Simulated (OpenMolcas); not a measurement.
# Ni⁴⁺ among point charges: CASSCF and CASPT2 levels and susceptibility, part 2 of 2

How does a field of 8 point charges split the states of Ni⁴⁺, and what χT follows?

OpenMolcas 26.06; ANO-RCC-VDZP, DKH2, active space 6 electrons in 5 orbitals (3d), orbitals: per spin and parity. Surroundings: 8 point charges of -0.8 e arranged as a cube (Oh), 1.86 Å from the ion. The steps go on from the part before.

## 7. CASPT2: IPEA 0.25, imaginary shift 0.1 (closed shells correlated: 3s 3p)

a.inp reads:

```
>>> COPY JOB001 $Project.JobIph
&CASPT2
Multistate=5 1 2 3 4 5
NoMult
Frozen=2 3
IPEA=0.25
Imaginary=0.1
MaxIter=60
WThr=0.0 0.3 0.05
PrWF=0.5
NoMix
>>> COPY JOB002 $Project.JobIph
&CASPT2
Multistate=45 1 2 3 4 5 6 7 8 9 10 11 12 13 14 15 16 17 18 19 20 21 22
23 24 25 26 27 28 29 30 31 32 33 34 35 36 37 38 39 40 41 42 43 44 45
NoMult
Frozen=2 3
IPEA=0.25
Imaginary=0.1
MaxIter=60
WThr=0.0 0.3 0.05
PrWF=0.5
NoMix
>>> COPY JOB003 $Project.JobIph
&CASPT2
Multistate=50 1 2 3 4 5 6 7 8 9 10 11 12 13 14 15 16 17 18 19 20 21 22
23 24 25 26 27 28 29 30 31 32 33 34 35 36 37 38 39 40 41 42 43 44 45 46
47 48 49 50
NoMult
Frozen=2 3
IPEA=0.25
Imaginary=0.1
MaxIter=60
WThr=0.0 0.3 0.05
PrWF=0.5
NoMix
```

The program printed:

```text
Orbital specifications:
      -----------------------

      Symmetry species                           1   2
                                                ag  au
      Frozen orbitals                            2   3
      Inactive orbitals                          1   3
      Active orbitals                            5   0
      Secondary orbitals                         7  13
      Deleted orbitals                           0   0
      Number of basis functions                 15  19
Type of calculation                        SS-CASPT2
      Fock operator                              state-specific
      IPEA shift                                 0.25
      Real shift                                 0.00
      Imaginary shift                            0.10
      The input orbitals will be transformed to quasi-canonical
Reference energy:       -1522.2887412098
      E2 (Non-variational):      -0.2948469455
      Shift correction:          -0.0000516612
      E2 (Variational):          -0.2948986067
      Total energy:           -1522.5836398165
      Residual norm:              0.0000004384
      Reference weight:           0.96506
      Contributions to the CASPT2 correlation energy
      Active & Virtual Only:         -0.0845874390
      One Inactive Excited:          -0.1469368261
      Two Inactive Excited:          -0.0633226804
Reference energy:       -1522.2887412098
      E2 (Non-variational):      -0.2948466306
      Shift correction:          -0.0000516113
      E2 (Variational):          -0.2948982419
      Total energy:           -1522.5836394517
      Residual norm:              0.0000004317
      Reference weight:           0.96506
      Contributions to the CASPT2 correlation energy
      Active & Virtual Only:         -0.0845855749
      One Inactive Excited:          -0.1469381841
      Two Inactive Excited:          -0.0633228715
::    CASPT2 Root  1     Total energy:  -1522.58363982
::    CASPT2 Root  2     Total energy:  -1522.58363945
::    CASPT2 Root  3     Total energy:  -1522.57754137
::    CASPT2 Root  4     Total energy:  -1522.57754137
::    CASPT2 Root  5     Total energy:  -1522.57754141
Orbital specifications:
      -----------------------

      Symmetry species                           1   2
                                                ag  au
      Frozen orbitals                            2   3
      Inactive orbitals                          1   3
      Active orbitals                            5   0
      Secondary orbitals                         7  13
      Deleted orbitals                           0   0
      Number of basis functions                 15  19
Type of calculation                        SS-CASPT2
      Fock operator                              state-specific
      IPEA shift                                 0.25
      Real shift                                 0.00
      Imaginary shift                            0.10
      The input orbitals will be transformed to quasi-canonical
Reference energy:       -1522.1565145044
      E2 (Non-variational):      -0.2978558956
      Shift correction:          -0.0000509119
      E2 (Variational):          -0.2979068075
      Total energy:           -1522.4544213120
      Residual norm:              0.0000001608
      Reference weight:           0.96488
      Contributions to the CASPT2 correlation energy
      Active & Virtual Only:         -0.0832436950
      One Inactive Excited:          -0.1573057436
      Two Inactive Excited:          -0.0573064571
Reference energy:       -1522.1565145044
      E2 (Non-variational):      -0.2978540365
      Shift correction:          -0.0000509108
      E2 (Variational):          -0.2979049473
      Total energy:           -1522.4544194518
      Residual norm:              0.0000001608
      Reference weight:           0.96488
      Contributions to the CASPT2 correlation energy
      Active & Virtual Only:         -0.0832439134
      One Inactive Excited:          -0.1573054941
      Two Inactive Excited:          -0.0573046289
::    CASPT2 Root  1     Total energy:  -1522.45442131
::    CASPT2 Root  2     Total energy:  -1522.45441945
::    CASPT2 Root  3     Total energy:  -1522.45437014
::    CASPT2 Root  4     Total energy:  -1522.45388047
::    CASPT2 Root  5     Total energy:  -1522.45396084
::    CASPT2 Root  6     Total energy:  -1522.45110252
::    CASPT2 Root  7     Total energy:  -1522.45112425
::    CASPT2 Root  8     Total energy:  -1522.45096824
::    CASPT2 Root  9     Total energy:  -1522.45019915
::    CASPT2 Root 10     Total energy:  -1522.45028753
::    CASPT2 Root 11     Total energy:  -1522.45024941
::    CASPT2 Root 12     Total energy:  -1522.45613527
::    CASPT2 Root 13     Total energy:  -1522.45611609
::    CASPT2 Root 14     Total energy:  -1522.45616976
::    CASPT2 Root 15     Total energy:  -1522.44581179
::    CASPT2 Root 16     Total energy:  -1522.44436592
::    CASPT2 Root 17     Total energy:  -1522.44437317
::    CASPT2 Root 18     Total energy:  -1522.44456454
::    CASPT2 Root 19     Total energy:  -1522.43996447
::    CASPT2 Root 20     Total energy:  -1522.43995801
::    CASPT2 Root 21     Total energy:  -1522.43999824
::    CASPT2 Root 22     Total energy:  -1522.42561552
::    CASPT2 Root 23     Total energy:  -1522.42402797
::    CASPT2 Root 24     Total energy:  -1522.42370780
::    CASPT2 Root 25     Total energy:  -1522.42366560
::    CASPT2 Root 26     Total energy:  -1522.42276514
::    CASPT2 Root 27     Total energy:  -1522.42268010
::    CASPT2 Root 28     Total energy:  -1522.41901734
::    CASPT2 Root 29     Total energy:  -1522.41902483
::    CASPT2 Root 30     Total energy:  -1522.41895420
Orbital specifications:
      -----------------------

      Symmetry species                           1   2
                                                ag  au
      Frozen orbitals                            2   3
      Inactive orbitals                          1   3
      Active orbitals                            5   0
      Secondary orbitals                         7  13
      Deleted orbitals                           0   0
      Number of basis functions                 15  19
Type of calculation                        SS-CASPT2
      Fock operator                              state-specific
      IPEA shift                                 0.25
      Real shift                                 0.00
      Imaginary shift                            0.10
      The input orbitals will be transformed to quasi-canonical
Reference energy:       -1522.0910318386
      E2 (Non-variational):      -0.2982822558
      Shift correction:          -0.0000511409
      E2 (Variational):          -0.2983333967
      Total energy:           -1522.3893652352
      Residual norm:              0.0000001110
      Reference weight:           0.96484
      Contributions to the CASPT2 correlation energy
      Active & Virtual Only:         -0.0825643096
      One Inactive Excited:          -0.1616795421
      Two Inactive Excited:          -0.0540384041
Reference energy:       -1522.0910318386
      E2 (Non-variational):      -0.2982178363
      Shift correction:          -0.0000511439
      E2 (Variational):          -0.2982689802
      Total energy:           -1522.3893008187
      Residual norm:              0.0000001118
      Reference weight:           0.96485
      Contributions to the CASPT2 correlation energy
      Active & Virtual Only:         -0.0825565823
      One Inactive Excited:          -0.1616345432
      Two Inactive Excited:          -0.0540267108
::    CASPT2 Root  1     Total energy:  -1522.38936524
::    CASPT2 Root  2     Total energy:  -1522.38930082
::    CASPT2 Root  3     Total energy:  -1522.38929284
::    CASPT2 Root  4     Total energy:  -1522.38929261
::    CASPT2 Root  5     Total energy:  -1522.38923620
::    CASPT2 Root  6     Total energy:  -1522.38903854
::    CASPT2 Root  7     Total energy:  -1522.38555001
::    CASPT2 Root  8     Total energy:  -1522.38560086
::    CASPT2 Root  9     Total energy:  -1522.38551766
::    CASPT2 Root 10     Total energy:  -1522.38569240
::    CASPT2 Root 11     Total energy:  -1522.38575022
::    CASPT2 Root 12     Total energy:  -1522.38574594
::    CASPT2 Root 13     Total energy:  -1522.38659770
::    CASPT2 Root 14     Total energy:  -1522.38736430
::    CASPT2 Root 15     Total energy:  -1522.38722825
::    CASPT2 Root 16     Total energy:  -1522.38735584
::    CASPT2 Root 17     Total energy:  -1522.38056597
::    CASPT2 Root 18     Total energy:  -1522.38058908
::    CASPT2 Root 19     Total energy:  -1522.37672493
::    CASPT2 Root 20     Total energy:  -1522.37698403
::    CASPT2 Root 21     Total energy:  -1522.37695486
::    CASPT2 Root 22     Total energy:  -1522.37278657
::    CASPT2 Root 23     Total energy:  -1522.35830269
::    CASPT2 Root 24     Total energy:  -1522.35619314
::    CASPT2 Root 25     Total energy:  -1522.35618063
::    CASPT2 Root 26     Total energy:  -1522.35020713
::    CASPT2 Root 27     Total energy:  -1522.35021374
::    CASPT2 Root 28     Total energy:  -1522.35027574
::    CASPT2 Root 29     Total energy:  -1522.30640816
::    CASPT2 Root 30     Total energy:  -1522.30629751
```

Time for this run: 5.6 s (1 thread of Intel Xeon Platinum 8375C at 2.90GHz (Ice Lake), shared host).

SS-CASPT2: lowest energy less the reference's lowest, -0.2949 hartree; reference weights 0.956 to 0.965.

Spin-free states, with their symmetry labels:

| state | degeneracy | E (cm-1) | free-ion L (%) |
| --- | --- | --- | --- |
| 5E | 2 | 0 | D (100) |
| 5T2 | 3 | 1338 | D (100) |
| 3T1 | 3 | 27983 | P (81) |
| 3T1 | 3 | 28364 | H (97) |
| 3E | 2 | 28470 | H (100) |
| 3T2 | 3 | 29097 | H (99) |
| 3T1 | 3 | 29277 | H (97) |
| 3A2 | 1 | 30250 | F (100) |
| 3T2 | 3 | 30552 | F (98) |
| 3T1 | 3 | 31531 | F (83) |
| 3A1 | 1 | 34682 | G (100) |
| 3T1 | 3 | 35081 | G (98) |
| 3E | 2 | 35317 | G (100) |
| 3T2 | 3 | 36134 | G (99) |
| 1E | 2 | 42645 | I (98) |
| 1T2 | 3 | 42658 | I (97) |
| 1A2 | 1 | 42710 | I (100) |
| 1T2 | 3 | 43088 | G (92) |
| 1A1 | 1 | 43246 | I (87) |
| 1T1 | 3 | 43436 | I (91) |
| 1T2 | 3 | 43474 | I (95) |
| 3E | 2 | 43682 | D (100) |
| 3T2 | 3 | 44226 | D (100) |
| 1E | 2 | 44567 | G (98) |

With spin-orbit coupling:

```tsv
E (cm-1)	Degeneracy	Label	2S+1
0	1	A1	5
64	3	T1	5
130	2	E	5
280	3	T2	5
550	1	A2	5
1380	3	T2	5
1780	3	T1	5
2010	2	E	5
2360	3	T2	5
2570	3	T1	5
2730	1	A1	5
27390	2	E	3
27420	3	T2	3
28470	1	A1	3
28540	3	T1	3
28620	3	T2	3
28950	2	E	3
28970	3	T1	3
29050	3	T2	3
29190	1	A2	3
29280	3	T2	3
29300	3	T1	3
29310	2	E	3
29610	3	T2	3
```

Powder χT (cm³ K/mol): 0.23 at 2 K, 0.57 at 5 K, 1.15 at 10 K, 2.24 at 20 K, 3.95 at 50 K, 4.57 at 100 K, 4.75 at 150 K, 4.82 at 200 K, 4.85 at 250 K, 4.87 at 300 K.

## 8. The methods side by side

A. CASSCF
B. SS-CASPT2, IPEA 0.25, imaginary shift 0.1 (closed shells correlated: 3s 3p)

| method | ground state | first state of that spin (cm-1) | first gap with spin-orbit (cm-1) | χT at 300 K |
| --- | --- | --- | --- | --- |
| A | 5E | 5T2 1183 | 61.2 | 4.99 |
| B | 5E | 5T2 1338 | 63.7 | 4.87 |

## 9. Summary of results

What follows sums up all 2 parts.

```
                                            quantity                                                                        value
                                              method  SS-CASPT2, IPEA 0.25, imaginary shift 0.1 (closed shells correlated: 3s 3p)
                              spin-free ground state                                               5E, 2-fold in its orbital part
first state of the same spin within the active space                                                             5T2 at 1340 cm⁻¹
                                        lowest level                                                                    1-fold A1
                                          next level                                                                    63.7 cm⁻¹
                                         χT at 300 K                                                               4.87 cm³ K/mol
                           effective moment at 300 K                                                                      6.24 μB
```

Cost by method:

| method | time of its own steps | time with the reference |
| --- | --- | --- |
| A. CASSCF | 28 s | 28 s |
| B. SS-CASPT2, IPEA 0.25, imaginary shift 0.1, +3s 3p | 5.6 s | 34 s |

Times are of one thread on a shared host.

The spin-free ground state (5E) comes to 100 % from free-ion D terms and keeps the highest spin of the shell. χT at 300 K is 4.87, against 3.01 cm³ K/mol for the spin alone, so orbital moment adds to it. An active space of the d shell alone favours high spin; real ions in strong fields can be low spin. CASPT2 does not keep the components of a term degenerate, and the means are used. An orbital doublet at a regular site is open to a Jahn-Teller distortion, which this geometry leaves out. The field of point charges can differ much from that of real complexes. With metal d orbitals alone active, the gaps between spin states are rough; where two lie within a few thousand cm-1, their order is open. Point charges carry no covalency, so the field is a model and not that of real ligands.
